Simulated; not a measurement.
# C₃H₉AlO₂: one molecule under many settings

How do the results and run time of C₃H₉AlO₂ respond when the settings are drawn wide?

Method: the settings change from run to run; program: unnamed code, Gaussian basis.

**1. The relaxed structure**

The geometry comes from an earlier relaxation with PBE0-D4 in a triple-zeta def2 set; it is a stationary point, not always the lowest conformer.

SMILES `C[CH](C)[Al]([OH])[OH]`, 15 atoms, charge 0, spin multiplicity 1.

Atoms are counted from 1 here; the program's logs count them from 0.

Bond lengths: C1–C2 1.530 Å, C1–H7 1.094 Å, C1–H8 1.094 Å, C1–H9 1.097 Å, C2–C3 1.531 Å, C2–Al4 1.955 Å, C2–H10 1.097 Å, C3–H11 1.094 Å, C3–H12 1.097 Å, C3–H13 1.094 Å, Al4–O5 1.699 Å, Al4–O6 1.699 Å, O5–H14 0.955 Å, O6–H15 0.954 Å. Angles: C2–C1–H7 111.5°, C2–C1–H8 112.5°, C2–C1–H9 110.9°, H7–C1–H8 107.3°, H7–C1–H9 107.2°, H8–C1–H9 107.2°, C1–C2–C3 110.4°, C1–C2–Al4 112.0°, C1–C2–H10 108.4°, C3–C2–Al4 111.2°, C3–C2–H10 108.1°, Al4–C2–H10 106.5°, C2–C3–H11 111.5°, C2–C3–H12 110.9°, C2–C3–H13 112.5°, H11–C3–H12 106.9°, H11–C3–H13 107.5°, H12–C3–H13 107.2° and more.

As a file:

```xyz
15
C3H9AlO2
C    -0.76918   -0.40614    1.52733
C    -0.03336   -0.68163    0.21499
C     1.47275   -0.80449    0.46317
Al   -0.41968    0.67311   -1.14031
O    -0.94580    0.19423   -2.68265
O    -0.19252    2.30222   -0.71584
H    -0.48768    0.56363    1.94825
H    -1.85630   -0.40551    1.40534
H    -0.52704   -1.16773    2.27896
H    -0.39044   -1.63705   -0.18937
H     1.89627    0.13394    0.83443
H     1.68284   -1.57129    1.21909
H     2.02517   -1.08090   -0.43983
H    -1.14429    0.78271   -3.40776
H    -0.33255    3.05441   -1.28638
```

**2. revPBE0/aug-cc-pVTZ**

Options: multiplicity 3, coordinates scaled by 1.25, the search for lower states set to light.

in.yaml reads:

```yaml
crystal:
  periodic: [false, false, false]
  atoms:
    - {symbol: C, position_ang: [-0.961474, -0.507672, 1.909160]}
    - {symbol: C, position_ang: [-0.041697, -0.852042, 0.268731]}
    - {symbol: C, position_ang: [1.840933, -1.005609, 0.578968]}
    - {symbol: Al, position_ang: [-0.524593, 0.841389, -1.425390]}
    - {symbol: O, position_ang: [-1.182250, 0.242793, -3.353316]}
    - {symbol: O, position_ang: [-0.240645, 2.877771, -0.894800]}
    - {symbol: H, position_ang: [-0.609602, 0.704533, 2.435317]}
    - {symbol: H, position_ang: [-2.320373, -0.506891, 1.756668]}
    - {symbol: H, position_ang: [-0.658805, -1.459665, 2.848699]}
    - {symbol: H, position_ang: [-0.488047, -2.046317, -0.236712]}
    - {symbol: H, position_ang: [2.370340, 0.167426, 1.043040]}
    - {symbol: H, position_ang: [2.103550, -1.964111, 1.523860]}
    - {symbol: H, position_ang: [2.531460, -1.351128, -0.549794]}
    - {symbol: H, position_ang: [-1.430362, 0.978392, -4.259706]}
    - {symbol: H, position_ang: [-0.415682, 3.818008, -1.607977]}
basis:
  gaussian: {orbitals: aug-cc-pVTZ}
magnetization: {spin_polarized: true, initial_magnetization: 2}
hamiltonian: {xc: {name: revPBE0}}
scf: {lower_state_search: light}
output: {forces: true}
```

Command:

```
dft run in.yaml --threads 4 --pin off --events-out ev --progress --plain --max-ram 11315MiB
```

Log, cut to the lines that bear on the results:

```text
Functional definition: revPBE0
  name "revPBE0"
  cite "Zhang & Yang, Phys. Rev. Lett. 80, 890 (1998) doi:10.1103/PhysRevLett.80.890"
  cite "Adamo & Barone, J. Chem. Phys. 110, 6158 (1999) doi:10.1063/1.478522"
  cite "Perdew, Burke & Ernzerhof, Phys. Rev. Lett. 77, 3865 (1996) doi:10.1103/PhysRevLett.77.3865"
[...]
1960 factors; their error is unknown
[...]
mean field -13934.15695047 eV, -512.0708230188 hartree, gradient 1.3e-5 eV, S^2 2.012213; 9 other end points of the search recorded, 0 dependent functions left out
[...]
reference -13934.15704769 eV, -512.0708265917 hartree; 29, 27 occupied and 458, 460 virtual orbitals, 1960 factors
Total energy: -13934.15704769 eV, -512.0708265917 hartree
Atom 0 at    -0.961474    -0.507672     1.909160 Å, force    -0.685965     0.686404     0.999092 eV/Å
Atom 1 at    -0.041697    -0.852042     0.268731 Å, force     1.218634    -4.783729     4.317903 eV/Å
Atom 2 at     1.840933    -1.005609     0.578968 Å, force     1.369508     0.312240     0.062680 eV/Å
Atom 3 at    -0.524593     0.841389    -1.425390 Å, force    -0.921727     3.315393    -3.176399 eV/Å
Atom 4 at    -1.182250     0.242793    -3.353316 Å, force    -0.403053     3.450575    -1.935979 eV/Å
Atom 5 at    -0.240645     2.877771    -0.894800 Å, force    -0.929176     1.895856    -3.281516 eV/Å
Atom 6 at    -0.609602     0.704533     2.435317 Å, force    -1.087481    -4.086224    -1.921648 eV/Å
Atom 7 at    -2.320373    -0.506891     1.756668 Å, force     4.619617    -0.050823     0.316608 eV/Å
Atom 8 at    -0.658805    -1.459665     2.848699 Å, force    -0.826536     2.999983    -3.325402 eV/Å
Atom 9 at    -0.488047    -2.046317    -0.236712 Å, force     1.258291     3.891384     1.246496 eV/Å
Atom 10 at     2.370340     0.167426     1.043040 Å, force    -1.947004    -3.903447    -1.585213 eV/Å
Atom 11 at     2.103550    -1.964111     1.523860 Å, force    -1.180510     3.104345    -3.115854 eV/Å
Atom 12 at     2.531460    -1.351128    -0.549794 Å, force    -2.509300     1.160972     3.713472 eV/Å
Atom 13 at    -1.430362     0.978392    -4.259706 Å, force     1.316251    -3.127165     4.638719 eV/Å
Atom 14 at    -0.415682     3.818008    -1.607977 Å, force     0.708452    -4.865764     3.047040 eV/Å
Dipole moment:     0.217722    -0.481369     0.630898 e Å
```

It took 70 s on 4 threads of Intel Xeon 6975P-C, shared host; peak memory 3.8 GiB.

Largest force 6.558 eV/Å, dipole 3.95 D, ⟨S²⟩ 2.012.

**3. PBE-QIDH/aug-cc-pVTZ**

in.yaml reads:

```yaml
crystal:
  periodic: [false, false, false]
  atoms:
    - {symbol: C, position_ang: [-0.769179, -0.406138, 1.527328]}
    - {symbol: C, position_ang: [-0.033358, -0.681634, 0.214985]}
    - {symbol: C, position_ang: [1.472746, -0.804487, 0.463174]}
    - {symbol: Al, position_ang: [-0.419675, 0.673111, -1.140312]}
    - {symbol: O, position_ang: [-0.945800, 0.194234, -2.682652]}
    - {symbol: O, position_ang: [-0.192516, 2.302216, -0.715840]}
    - {symbol: H, position_ang: [-0.487682, 0.563627, 1.948254]}
    - {symbol: H, position_ang: [-1.856299, -0.405513, 1.405335]}
    - {symbol: H, position_ang: [-0.527044, -1.167732, 2.278960]}
    - {symbol: H, position_ang: [-0.390438, -1.637054, -0.189369]}
    - {symbol: H, position_ang: [1.896272, 0.133941, 0.834432]}
    - {symbol: H, position_ang: [1.682840, -1.571289, 1.219088]}
    - {symbol: H, position_ang: [2.025168, -1.080902, -0.439835]}
    - {symbol: H, position_ang: [-1.144289, 0.782714, -3.407765]}
    - {symbol: H, position_ang: [-0.332546, 3.054406, -1.286382]}
basis:
  gaussian: {orbitals: aug-cc-pVTZ}
hamiltonian: {xc: {name: PBE-QIDH}}
```

Same command.

Log, cut to the lines that bear on the results:

```text
Functional definition: PBE-QIDH
  name "PBE-QIDH"
  cite "Brémond, Sancho-García, Pérez-Jiménez & Adamo, J. Chem. Phys. 141, 031101 (2014) doi:10.1063/1.4890314"
  cite "Perdew, Burke & Ernzerhof, Phys. Rev. Lett. 77, 3865 (1996) doi:10.1103/PhysRevLett.77.3865"
[...]
2780 factors; integrals over basis functions are off by at most 9.1e-4 eV
[...]
mean field -13929.56510058 eV, -511.9020756480 hartree, gradient 2.4e-6 eV, S^2 0.000000; 0 other end points of the search recorded, 0 dependent functions left out
10 core orbitals not correlated: weight in the atoms' cores, before any rotation towards them, 1.000 or more for the frozen orbitals, at most 0.000 for the correlated occupied ones
reference -13929.56512107 eV, -511.9020764010 hartree; 18, 18 occupied and 459, 459 virtual orbitals, 2780 factors
second order -34.03068519 eV of doubles, -0.00000000 eV of singles
Total energy: -13940.90868280 eV, -512.3189446056 hartree
```

It took 20 s on 4 threads of Intel Xeon 6975P-C, shared host; peak memory 3.6 GiB.

**4. wB97M-V/def2-SVPD**

in.yaml: that of step 3 with these lines changed.

```diff
@@ -19,3 +19,4 @@
 basis:
-  gaussian: {orbitals: aug-cc-pVTZ}
-hamiltonian: {xc: {name: PBE-QIDH}}
+  gaussian: {orbitals: def2-SVPD}
+hamiltonian: {xc: {name: wB97M-V}}
+output: {forces: true}
```

The command is unchanged.

Log, cut to the lines that bear on the results:

```text
Functional definition: wB97M-V
  name "wB97M-V"
  cite "Mardirossian & Head-Gordon, J. Chem. Phys. 144, 214110 (2016) doi:10.1063/1.4952647"
  cite "Becke, J. Chem. Phys. 107, 8554 (1997) doi:10.1063/1.475007"
  cite "Vydrov & Van Voorhis, J. Chem. Phys. 133, 244103 (2010) doi:10.1063/1.3521275"
  # Of w^i u^j: cxij and so on, Table III.
[...]
  gx(w, u) = 1 - cx + cx01*u + cx10*w
  gss(w, u) = css00 + css04*u^4 + css10*w + css20*w^2 + css43*w^4*u^3
  gos(w, u) = cos00 + cos10*w + (cos20 + cos21*u)*w^2 + (cos60 + cos61*u)*w^6
[...]
      + integral(e_c_pw_mod_opposite_spin*gos(b97_w_opposite, b97_u_opposite)) + vv10(b, c)
1691 factors; their error is unknown
693 factors; integrals over basis functions are off by at most 4.8e-6 eV
[...]
Atom 5 at    -0.192516     2.302216    -0.715840 Å, force     0.067448     0.451068     0.136254 eV/Å
Atom 6 at    -0.487682     0.563627     1.948254 Å, force     0.057770     0.176381     0.078224 eV/Å
Atom 7 at    -1.856299    -0.405513     1.405335 Å, force    -0.191814    -0.000360    -0.015173 eV/Å
Atom 8 at    -0.527044    -1.167732     2.278960 Å, force     0.040279    -0.118708     0.124218 eV/Å
Atom 9 at    -0.390438    -1.637054    -0.189369 Å, force    -0.060364    -0.155541    -0.072110 eV/Å
Atom 10 at     1.896272     0.133941     0.834432 Å, force     0.076146     0.170632     0.073331 eV/Å
Atom 11 at     1.682840    -1.571289     1.219088 Å, force     0.035511    -0.123891     0.124111 eV/Å
Atom 12 at     2.025168    -1.080902    -0.439835 Å, force     0.101895    -0.051821    -0.154433 eV/Å
Atom 13 at    -1.144289     0.782714    -3.407765 Å, force    -0.063379     0.029344    -0.202665 eV/Å
Atom 14 at    -0.332546     3.054406    -1.286382 Å, force     0.001696     0.214783    -0.031578 eV/Å
Dipole moment:    -0.065704     0.227587    -0.236045 e Å
```

It took 7 s on 4 threads of Intel Xeon 6975P-C, shared host; peak memory 0.9 GiB.

Largest force 0.817 eV/Å, dipole 1.61 D.

**5. LC-wPBE/def2-mTZVPP**

This run has charge -1, multiplicity 2, restricted open-shell orbitals, atoms shaken by 0.03 Å, density fitting with def2-universal-jkfit.

in.yaml reads:

```yaml
crystal:
  periodic: [false, false, false]
  atoms:
    - {symbol: C, position_ang: [-0.739209, -0.451152, 1.508734]}
    - {symbol: C, position_ang: [-0.031177, -0.641579, 0.249226]}
    - {symbol: C, position_ang: [1.476971, -0.821530, 0.494416]}
    - {symbol: Al, position_ang: [-0.430814, 0.633319, -1.146751]}
    - {symbol: O, position_ang: [-0.892236, 0.212245, -2.698623]}
    - {symbol: O, position_ang: [-0.180097, 2.304761, -0.707931]}
    - {symbol: H, position_ang: [-0.420872, 0.551096, 1.954653]}
    - {symbol: H, position_ang: [-1.827835, -0.411178, 1.367523]}
    - {symbol: H, position_ang: [-0.486989, -1.157547, 2.312066]}
    - {symbol: H, position_ang: [-0.406737, -1.648647, -0.199682]}
    - {symbol: H, position_ang: [1.877368, 0.210690, 0.838038]}
    - {symbol: H, position_ang: [1.713806, -1.584067, 1.263091]}
    - {symbol: H, position_ang: [2.037801, -1.154762, -0.458044]}
    - {symbol: H, position_ang: [-1.185003, 0.810898, -3.464565]}
    - {symbol: H, position_ang: [-0.312448, 3.093646, -1.280811]}
basis:
  gaussian: {orbitals: def2-mTZVPP, fitting: {mean_field: def2-universal-jkfit}}
total_charge: -1
magnetization: {spin_polarized: false, initial_magnetization: 1}
hamiltonian: {xc: {name: LC-wPBE}}
output: {forces: true}
```

The command is unchanged.

Log, cut to the lines that bear on the results:

```text
Functional definition: LC-wPBE
  name "LC-wPBE"
  cite "Vydrov & Scuseria, J. Chem. Phys. 125, 234109 (2006) doi:10.1063/1.2409292"
  cite "Heyd & Scuseria, J. Chem. Phys. 120, 7274 (2004) doi:10.1063/1.1668634"
  cite "Ernzerhof & Perdew, J. Chem. Phys. 109, 3313 (1998) doi:10.1063/1.476928"
  cite "Perdew, Burke & Ernzerhof, Phys. Rev. Lett. 77, 3865 (1996) doi:10.1103/PhysRevLett.77.3865"
  parent pbe
[...]
669 factors; integrals over basis functions are off by at most 8.8e-1 eV
669 factors; integrals over basis functions are off by at most 2.7e-4 eV
[...]
mean field -13946.38577537 eV, -512.5202240452 hartree, gradient 3.2e-5 eV, S^2 0.750000; 2 other end points of the search recorded, 0 dependent functions left out
[...]
reference -13946.38577539 eV, -512.5202240456 hartree; 29, 28 occupied and 143, 144 virtual orbitals, 669 factors
[...]
Atom 5 at    -0.180097     2.304761    -0.707931 Å, force     1.090388     1.298302    -0.462253 eV/Å
Atom 6 at    -0.420872     0.551096     1.954653 Å, force    -0.629198    -0.944477    -0.483237 eV/Å
Atom 7 at    -1.827835    -0.411178     1.367523 Å, force     0.206064     0.035643     0.101702 eV/Å
Atom 8 at    -0.486989    -1.157547     2.312066 Å, force    -0.052123    -0.383378    -0.244774 eV/Å
Atom 9 at    -0.406737    -1.648647    -0.199682 Å, force     0.523827     1.455420     0.501402 eV/Å
Atom 10 at     1.877368     0.210690     0.838038 Å, force    -0.210828    -1.754654    -0.485005 eV/Å
Atom 11 at     1.713806    -1.584067     1.263091 Å, force    -0.065585     0.351742    -0.099122 eV/Å
Atom 12 at     2.037801    -1.154762    -0.458044 Å, force    -0.763193     0.701425     1.354206 eV/Å
Atom 13 at    -1.185003     0.810898    -3.464565 Å, force     0.750435    -1.286779     2.193699 eV/Å
Atom 14 at    -0.312448     3.093646    -1.280811 Å, force     0.022717    -1.360573     0.620665 eV/Å
Dipole moment:     0.849539    -0.282524     0.249061 e Å
```

It took 4.5 s on 4 threads of Intel Xeon 6975P-C, shared host; peak memory 0.49 GiB.

Largest force 4.198 eV/Å.

[end of part 1 of 2]
